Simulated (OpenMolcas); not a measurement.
# BNH3ClO (SMILES NB(O)Cl): a chain of runs, part 3 of 3

OpenMolcas 26.06. Earlier steps stand in the parts before.

**6. The energy along one coordinate at MC-PDFT[tPBE](2,2)/ANO-R1 (sfX2C, RICD fitting) (run 5)**

Input file step5.inp:

```
>>> EXPORT MOLCAS_PRINT=2
>>> COPY $CurrDir/step2.RasOrb $Project.RasOrb
>>> ForEach K in (1, 2, 3, 4, 5, 6, 7, 8, 9)

&GATEWAY
 Coord = $CurrDir/point$K.xyz
 Basis = ANO-R1
 Group = NoSym
 RICD

&SEWARD

&RASSCF
 FileOrb = $Project.RasOrb
 Spin = 1
 Nactel = 2 0 0
 Inactive = 19
 Ras2 = 2
 OrbListing = Nothing

&MCPDFT
 KSDFT = T:PBE
>>> EndDo
```

Run with:

```sh
$ export MOLCAS_MEM=1860
$ pymolcas step5.inp > step5.log
```

Output:

```text
--- Start Module: gateway ---

                                              &GATEWAY

                       available to each process: 1.9 GB of memory, 1 thread

++    Symmetry information:
      ---------------------

                    Character Table for C1

                             E
                    a        1  x, y, xy, Rz, z, xz, Ry, yz, Rx, I
--

++    Basis set information:
      ----------------------

      Basis set label: N.ANO-R...3S2P1D.

      Electronic valence basis set:
      ------------------
      Associated Effective Charge   7.000000 au
      Associated Actual Charge      7.000000 au
      Nuclear Model: Finite nucleus - Gaussian distribution
        Gaussian exponent, Xi/bohr**(-2):  6.28656E+08

      Shell  nPrim  nBasis  Cartesian Spherical Contaminant
         s      13       3        X
         p       8       2        X
         d       4       1                 X

      Basis set label: B.ANO-R...3S2P1D.

      Electronic valence basis set:
      ------------------
      Associated Effective Charge   5.000000 au
      Associated Actual Charge      5.000000 au
      Nuclear Model: Finite nucleus - Gaussian distribution
        Gaussian exponent, Xi/bohr**(-2):  7.11787E+08

      Shell  nPrim  nBasis  Cartesian Spherical Contaminant
         s      12       3        X
         p       7       2        X
         d       3       1                 X

      Basis set label: O.ANO-R...3S2P1D.

      Electronic valence basis set:
      ------------------
      Associated Effective Charge   8.000000 au
      Associated Actual Charge      8.000000 au
      Nuclear Model: Finite nucleus - Gaussian distribution
        Gaussian exponent, Xi/bohr**(-2):  5.86314E+08

      Shell  nPrim  nBasis  Cartesian Spherical Contaminant
         s      13       3        X
         p       8       2        X
         d       4       1                 X

      Basis set label: CL.ANO-R...4S3P1D.

      Electronic valence basis set:
      ------------------
      Associated Effective Charge  17.000000 au
      Associated Actual Charge     17.000000 au
      Nuclear Model: Finite nucleus - Gaussian distribution
        Gaussian exponent, Xi/bohr**(-2):  3.84638E+08

      Shell  nPrim  nBasis  Cartesian Spherical Contaminant
         s      17       4        X
         p      11       3        X
         d       7       1                 X

      Basis set label: H.ANO-R...2S1P.

      Electronic valence basis set:
      ------------------
      Associated Effective Charge   1.000000 au
      Associated Actual Charge      1.000000 au
      Nuclear Model: Finite nucleus - Gaussian distribution
        Gaussian exponent, Xi/bohr**(-2):  2.12482E+09

      Shell  nPrim  nBasis  Cartesian Spherical Contaminant
         s       7       2        X
         p       4       1        X
--

++    Molecular structure info:
      -------------------------

                    ************************************************
                    **** Cartesian Coordinates / bohr, angstrom ****
                    ************************************************

     Center  Label                x              y              z                     x              y              z
        1      N1              -0.786500       1.781362       0.127368             -0.416198       0.942656       0.067400
        2      B2               0.311431      -0.607819      -0.002835              0.164802      -0.321644      -0.001500
        3      O3               2.073030      -1.176543       1.384035              1.097000      -0.622600       0.732400
        4      CL4             -0.880798      -2.854703      -2.227231             -0.466098      -1.510644      -1.178600
        5      H5              -2.230440       2.312564      -0.977555             -1.180298       1.223756      -0.517300
        6      H6              -0.170827       3.095666       1.351532             -0.090398       1.638156       0.715200
        7      H7               2.666026      -2.867470       1.117773              1.410800      -1.517400       0.591500

                    ***************************************
                    *    InterNuclear Distances / bohr    *
                    ***************************************

               1 N1            2 B2            3 O3            4 CL4           5 H5            6 H6
    1 N1       0.000000
    2 B2       2.632601        0.000000
    3 O3       4.301782        2.313025        0.000000
    4 CL4      5.200589        3.379029        4.958080        0.000000
    5 H5       1.894200        3.992471        6.022527        5.484877        0.000000
    6 H6       1.898691        3.972743        4.825736        6.979864        3.206229        0.000000
    7 H7       5.874732        3.450493        1.811567        4.875364        7.429571        6.607676

               7 H7
    7 H7       0.000000

                    *******************************************
                    *    InterNuclear Distances / angstrom    *
                    *******************************************

               1 N1            2 B2            3 O3            4 CL4           5 H5            6 H6
    1 N1       0.000000
    2 B2       1.393113        0.000000
    3 O3       2.276405        1.224000        0.000000
    4 CL4      2.752033        1.788105        2.623703        0.000000
    5 H5       1.002367        2.112724        3.186984        2.902472        0.000000
    6 H6       1.004744        2.102285        2.553669        3.693585        1.696663        0.000000
    7 H7       3.108774        1.825922        0.958640        2.579931        3.931560        3.496631

[... 161 lines left out ...]
      Convergence after 15 iterations
[... 12 lines left out ...]
      conf/sym  11     Coeff  Weight
[... 14 lines left out ...]
      RASSCF energy for state  1                   -616.95822283
[... 42 lines left out ...]
      Dipole Moment (debye):
[... 109 lines left out ...]
      Wave function energy weight                0.00
[... 288 lines left out ...]
      Nuclear repulsion energy =  144.74677423
[... 89 lines left out ...]
      printout of CI-coefficients larger than  0.05 for root  1
[... 9 lines left out ...]
      *                                                    Final results                                                     *
[... 19 lines left out ...]
::    RASSCF root number  1 Total energy:   -616.98377990
[... 83 lines left out ...]
      Spin density orbitals for root   1 are written to the SPDORB.1 file
[... 117 lines left out ...]
      Total MCPDFT energy for state   1                                  -618.15033764
[... 305 lines left out ...]
      Convergence after 11 iterations
[... 12 lines left out ...]
      conf/sym  11     Coeff  Weight
[... 14 lines left out ...]
      RASSCF energy for state  1                   -616.97535337
[... 42 lines left out ...]
      Dipole Moment (debye):
[... 109 lines left out ...]
      Wave function energy weight                0.00
[... 278 lines left out ...]
      Nuclear repulsion energy =  136.85351626
[... 89 lines left out ...]
      printout of CI-coefficients larger than  0.05 for root  1
[... 9 lines left out ...]
      *                                                    Final results                                                     *
[... 19 lines left out ...]
::    RASSCF root number  1 Total energy:   -616.93802892
[... 83 lines left out ...]
      Spin density orbitals for root   1 are written to the SPDORB.1 file
[... 117 lines left out ...]
      Total MCPDFT energy for state   1                                  -618.10403586
[... 295 lines left out ...]
      Convergence after 15 iterations
[... 12 lines left out ...]
      conf/sym  11     Coeff  Weight
[... 14 lines left out ...]
      RASSCF energy for state  1                   -616.88206541
[... 42 lines left out ...]
      Dipole Moment (debye):
[... 109 lines left out ...]
      Wave function energy weight                0.00
[... 278 lines left out ...]
      Nuclear repulsion energy =  126.81288908
[... 89 lines left out ...]
      printout of CI-coefficients larger than  0.05 for root  1
[... 9 lines left out ...]
      *                                                    Final results                                                     *
[... 19 lines left out ...]
::    RASSCF root number  1 Total energy:   -616.82932485
[... 83 lines left out ...]
      Spin density orbitals for root   1 are written to the SPDORB.1 file
[... 117 lines left out ...]
      Total MCPDFT energy for state   1                                  -617.98475327
[... 295 lines left out ...]
      Convergence after 13 iterations
[... 12 lines left out ...]
      conf/sym  11     Coeff  Weight
[... 14 lines left out ...]
      RASSCF energy for state  1                   -616.79745775
[... 42 lines left out ...]
      Dipole Moment (debye):
[... 109 lines left out ...]
      Wave function energy weight                0.00
[... 278 lines left out ...]
      Nuclear repulsion energy =  116.82228190
[... 89 lines left out ...]
      printout of CI-coefficients larger than  0.05 for root  1
[... 9 lines left out ...]
      *                                                    Final results                                                     *
[... 19 lines left out ...]
::    RASSCF root number  1 Total energy:   -616.78476925
[... 83 lines left out ...]
      Spin density orbitals for root   1 are written to the SPDORB.1 file
[... 117 lines left out ...]
      Total MCPDFT energy for state   1                                  -617.91155600
[... 295 lines left out ...]
      Convergence after 11 iterations
[... 12 lines left out ...]
      conf/sym  11     Coeff  Weight
[... 14 lines left out ...]
      RASSCF energy for state  1                   -616.78170700
[... 42 lines left out ...]
      Dipole Moment (debye):
[... 14 lines left out ...]
++    LoProp analysis:
      ----------------

++    Static properties:
      ------------------

      LoProp Charges per center

                   N1       B2       O3       CL4      H5       H6       H7
      Nuclear      7.0000   5.0000   8.0000  17.0000   1.0000   1.0000   1.0000
      Electronic  -7.6881  -4.9336  -8.4516 -17.1064  -0.6430  -0.6283  -0.5489

      Total       -0.6881   0.0664  -0.4516  -0.1064   0.3570   0.3717   0.4511
--

      Natural Bond Order analysis for root number:  1

++    Natural Bond Order analysis
      ---------------------------
      Based on LoProp computed density
      -------------------------------------------------------------------------------------
      Atom A       Atom B       Bond Order
      -------------------------------------------------------------------------------------
      NBO located      0.995 non-bonded electrons on atom N1
      NBO located      0.910 non-bonded electrons on atom N1
      NBO located      0.996 non-bonded electrons on atom B2
      NBO located      0.999 non-bonded electrons on atom O3
      NBO located      0.999 non-bonded electrons on atom CL4
      NBO located      1.000 non-bonded electrons on atom CL4
      NBO located      1.000 non-bonded electrons on atom CL4
      NBO located      1.000 non-bonded electrons on atom CL4
      NBO located      1.000 non-bonded electrons on atom CL4
      The remaining   13.040 electrons are to be considered as diffuse
--

--

      Average orbitals are written to the RASORB file
      Natural orbitals for root   1 are written to the RASORB.1 file
      Spin density orbitals for root   1 are written to the SPDORB.1 file

--- Stop Module: rasscf /rc=_RC_ALL_IS_WELL_ ---
--- Module rasscf spent 2 seconds ---

--- Start Module: mcpdft ---

                                              &MCPDFT

                       available to each process: 1.9 GB of memory, 1 thread

 ###############################################################################
 ###    WARNING: Deprecation warning: KSDF should be replaced                ###
 ###    with FUNC keyword                                                    ###
 ###############################################################################

++    Wave function specifications:
      -----------------------------

      Number of closed shell electrons          38
      Number of electrons in active shells       2
      Max number of holes in RAS1 space          0
      Max nr of electrons in RAS3 space          0
      Number of inactive orbitals               19
      Number of active orbitals                  2
      Number of secondary orbitals              54
      Spin quantum number                      0.0
      State symmetry                             1
      Number of CSFs                             3
      Number of RASSCF root(s) available         1
--

++    Orbital specifications:
      -----------------------

      Symmetry species                           1
                                                 a
      Frozen orbitals                            0
      Inactive orbitals                         19
      Active orbitals                            2
      RAS1 orbitals                              0
      RAS2 orbitals                              2
      RAS3 orbitals                              0
      Secondary orbitals                        54
      Deleted orbitals                           0
      Number of basis functions                 75
--

++    MCPDFT specifications:
      ----------------------

      Cholesky decomposition                     On
      Type of calculation                        MC-PDFT
      On-Top Functional                          T:PBE
      Exchange scaling factor                    1.00
      Correlation scaling factor                 1.00
      Wave function energy weight                0.00
--

      Numerical integration parameters
      --------------------------------
      Radial quadrature type:                         MHL
      Size of radial grid:                            75
      Lebedev angular grid:                           29
      Angular grid pruned with the crowding factor:  3.00E+00
                                 and fading factor:  6.00E+00
      Screening threshold for integral computation:   1.00E-11
      Radial quadrature accuracy:                     1.00E-25
      Maximum batch size:                             128
      AO values are stored on disk

++    DFT functional specifications:
      ------------------------------
      Using Libxc version: 6.2.2
      Please cite the following reference:
      S. Lehtola, C. Steigemann, M. J.T. Oliveira, and M. A.L. Marques.,  SoftwareX 7, 1–5 (2018) doi:10.1016/j.softx.2017.11.002

      * Perdew, Burke & Ernzerhof
        - J. P. Perdew, K. Burke, and M. Ernzerhof.,  Phys. Rev. Lett. 77, 3865 (1996) doi:10.1103/PhysRevLett.77.3865
        - J. P. Perdew, K. Burke, and M. Ernzerhof.,  Phys. Rev. Lett. 78, 1396 (1997) doi:10.1103/PhysRevLett.78.1396
      * Perdew, Burke & Ernzerhof
        - J. P. Perdew, K. Burke, and M. Ernzerhof.,  Phys. Rev. Lett. 77, 3865 (1996) doi:10.1103/PhysRevLett.77.3865
        - J. P. Perdew, K. Burke, and M. Ernzerhof.,  Phys. Rev. Lett. 78, 1396 (1997) doi:10.1103/PhysRevLett.78.1396
--
   File JOBOLD not found -- use JOBIPH.
      The MO-coefficients are taken from the file:
      JOBIPH
 Reference MC-SCF energies taken from JOBIPH

++    MC-PDFT RESULTS, STATE 0001
      ---------------------------

      MCSCF reference energy                                             -616.78170700

      Integrated total density:                                                 40.000
      Integrated alpha density before functional transformation:                20.000
      Integrated  beta density before functional transformation:                20.000
      Integrated alpha density  after functional transformation:                20.988
      Integrated  beta density  after functional transformation:                19.012
      Integrated alpha tau     before functional transformation:                 0.000
      Integrated  beta tau     before functional transformation:                 0.000
      Integrated alpha tau      after functional transformation:                 0.000
      Integrated  beta tau      after functional transformation:                 0.000
      NOTE:
      Densities after transformation are intermediate quantities
      and should not be interpreted as real spin densities

      Exchange energy scaling factor                                          1.000000
      Correlation energy scaling factor                                       1.000000

      Integrated alpha exchange energy                                      -24.190220
      Integrated beta  exchange energy                                      -23.126691
      Integrated  correlation   energy                                       -1.387933

      Nuclear Repulsion energy                                            111.17385380
      CASSCF contribution energy                                         -569.20026025
      On-top energy                                                       -48.70484327

      Total MCPDFT energy for state   1                                  -617.90510353
--

::    MCPDFT root number  1 Total energy:   -617.90510353

--- Stop Module: mcpdft /rc=_RC_ALL_IS_WELL_ ---
--- Module mcpdft spent 1 second ---

>>> END FOREACH

.##################.
.# Happy landing! #.
.##################.

    Timing: Wall=77.61 User=69.77 System=6.87
```

Run time: 78 s. Hardware: 1 thread of Intel Xeon Platinum 8259CL at 2.50GHz (Skylake/Cascade Lake), shared host; peak memory 0.084 GiB.

The scan, from its lowest point:

```tsv
O3–B2 (Å)	energy (kJ/mol)
1.224	65.6
1.360	0.0
1.496	22.6
1.701	121.6
1.973	273.9
2.313	434.7
2.721	561.9
3.265	626.9
4.081	643.9
```

**7. Outcome**

The summary covers parts 1 to 3.

| quantity | value |
| --- | --- |
| run 1, HF/ANO-R0: total energy | -616.38575 Eh |
| run 1, HF/ANO-R0: dipole moment | 1.08 D |
| run 1, HF/ANO-R0: HOMO energy | -11.24 eV |
| run 1, HF/ANO-R0: LUMO energy | 5.59 eV |
| run 1, HF/ANO-R0: HOMO–LUMO gap | 16.83 eV |
| run 2, CASSCF(2,2)/ANO-R1: total energy | -616.98379 Eh |
| run 2, CASSCF(2,2)/ANO-R1: dipole moment (CASSCF density) | 1.06 D |
| run 3, CASPT2(2,2)/ANO-R1: lowest energy of the scan | -617.55696 Eh |
| run 4, SC-NEVPT2(2,2)/ANO-R1: lowest energy of the scan | -617.55384 Eh |
| run 5, MC-PDFT[tPBE](2,2)/ANO-R1: lowest energy of the scan | -618.15034 Eh |

What this shows: Mulliken charges (run 1, HF/ANO-R0) run from -0.69 on N1 to +0.40 on H7. Mulliken charges (run 2, CASSCF(2,2)/ANO-R1) run from -0.38 on O3 to +0.43 on B2.
